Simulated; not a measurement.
**Molecular dynamics of Na2ZnSe2**

input.yaml

```yaml
crystal:
  lattice:
    - [6.671089, 0.0, 0.0]
    - [0.0, 11.832252, 0.0]
    - [0.0, 0.0, 6.144889]
  atoms:
    - { symbol: Na, position: [0.25446881, 0.15860188, 0.01631241] }
    - { symbol: Na, position: [0.067905, 0.45061258, 0.31093571] }
    - { symbol: Na, position: [0.34888767, 0.83419325, 0.50390275] }
    - { symbol: Na, position: [0.21175704, 0.68504977, 0.03796075] }
    - { symbol: Zn, position: [-0.0367761, 0.03141015, 0.25454616] }
    - { symbol: Zn, position: [-0.00226882, -0.0230679, 0.75959797] }
    - { symbol: Se, position: [0.16491106, 0.15279975, 0.48920502] }
    - { symbol: Se, position: [0.30369176, 0.36746559, -0.01349782] }
    - { symbol: Se, position: [0.73934687, 0.37868183, 0.53619872] }
    - { symbol: Se, position: [0.72626977, 0.08497825, 0.01515041] }
    - { symbol: Na, position: [0.83060866, 0.65469895, 0.49829765] }
    - { symbol: Na, position: [0.64926997, 0.8217982, -0.0319447] }
    - { symbol: Na, position: [0.83042262, 0.28742093, -0.0399462] }
    - { symbol: Na, position: [0.60144023, 0.14313824, 0.59207841] }
    - { symbol: Zn, position: [0.48366193, 0.46990073, 0.71685689] }
    - { symbol: Zn, position: [0.54948695, 0.5023759, 0.26374912] }
    - { symbol: Se, position: [0.76961216, 0.60341616, 0.03032384] }
    - { symbol: Se, position: [0.74234819, 0.89316931, 0.52971009] }
    - { symbol: Se, position: [0.29681503, 0.9147509, -0.01428] }
    - { symbol: Se, position: [0.32163525, 0.61044505, 0.46425855] }
basis:
  ecutwfc: 420.0
kpoints:
  mp_grid: { grid: [2, 1, 2] }
hamiltonian:
  xc: pbe
scf:
  occupations: { method: fermi_dirac, width: 0.05 }
  lower_state_search: "off"
md:
  timestep: 2
  n_steps: 360
  ensemble: nvt_langevin
  temperature: 2400.0
  initial_velocities: maxwell_boltzmann
  seed: 551532
  friction: 0.01
```

Launched with:

```bash
$ dft run input.yaml --threads 2 --pin off --max-ram 5120MiB --backend cpu --events-out ev --progress --plain --runs-dir out
```

It goes on from the last frame of an earlier run, with new velocities.

Output, in part (step lines):

```
md step     0: t =     0.00 fs  T =  2280.0 K  F+E_penalty+E_count = -68935.15171619 eV  E_kin = 5.894256 eV  (10 SCF iters)
md step     1: t =     2.00 fs  T =  2256.3 K  F+E_penalty+E_count = -68935.07724433 eV  E_kin = 5.832887 eV  (9 SCF iters)
md step     2: t =     4.00 fs  T =  2336.9 K  F+E_penalty+E_count = -68935.00146255 eV  E_kin = 6.041398 eV  (9 SCF iters)
md step     3: t =     6.00 fs  T =  2266.2 K  F+E_penalty+E_count = -68934.91695502 eV  E_kin = 5.858542 eV  (9 SCF iters)
md step     4: t =     8.00 fs  T =  2187.3 K  F+E_penalty+E_count = -68934.81161220 eV  E_kin = 5.654643 eV  (9 SCF iters)
md step     5: t =    10.00 fs  T =  2286.3 K  F+E_penalty+E_count = -68934.69557963 eV  E_kin = 5.910574 eV  (7 SCF iters)
md step     6: t =    12.00 fs  T =  2211.2 K  F+E_penalty+E_count = -68934.57609549 eV  E_kin = 5.716470 eV  (7 SCF iters)
md step     7: t =    14.00 fs  T =  2254.9 K  F+E_penalty+E_count = -68934.46441029 eV  E_kin = 5.829418 eV  (7 SCF iters)
[... lines left out ...]
md step   360: t =   720.00 fs  T =  2407.9 K  F+E_penalty+E_count = -68931.95798755 eV  E_kin = 6.224847 eV  (9 SCF iters)
```

The steps, from the saved trajectory:

```tsv
time (fs)	T (K)	potential energy less start (eV)
0	2280	0.000
24	1946	1.047
48	1926	1.117
72	1819	1.964
96	1581	1.577
120	1704	0.570
144	2004	0.635
168	1902	1.161
192	2735	0.790
216	2407	2.253
240	2192	2.940
264	2329	2.815
288	2366	3.904
312	2265	4.526
336	2608	4.699
360	2881	4.935
384	2857	4.230
408	2678	3.794
432	2777	4.196
456	2837	3.277
480	2849	3.160
504	3187	3.788
528	3200	3.553
552	3134	3.718
576	3143	5.519
600	2815	5.828
624	2331	5.473
648	2170	5.026
672	1872	4.010
696	1856	4.318
720	2408	3.194
```

All steps were run. The mean temperature of the second half is 11 % above the set value. A run of 0.72 ps of so small a system gives no equilibrium averages. Limits of this set-up: coarse k mesh.

Mean squared displacements from the first frame to the last, about the centre of mass: Na 1.81 Å², Zn 1.36 Å², Se 0.92 Å².

Last frame:

```xyz
20
Lattice="6.6711 0.0000 0.0000 0.0000 11.8323 0.0000 0.0000 0.0000 6.1449" Properties=species:S:1:pos:R:3
Na 2.041 -0.071 0.157
Na -0.135 1.882 2.786
Na 2.012 8.552 2.533
Na 0.579 6.622 -0.723
Zn -0.164 -1.350 2.049
Zn -0.148 -0.484 4.857
Se 1.669 -0.022 3.268
Se 1.994 2.736 -0.725
Se 4.215 3.683 2.366
Se 4.568 0.447 -0.731
Na 4.431 6.428 2.640
Na 3.889 8.874 0.291
Na 4.918 3.558 -0.399
Na 4.133 1.171 1.919
Zn 1.369 3.989 3.460
Zn 2.733 4.568 0.762
Se 3.939 6.049 -0.593
Se 4.874 9.305 3.632
Se 0.617 9.443 0.402
Se 0.944 5.662 1.942
```

Run time: 31 min on 2 threads of INTEL(R) XEON(R) PLATINUM 8581C CPU @ 2.10GHz (Emerald Rapids), with other jobs on the host, peak memory 1.4 GiB.
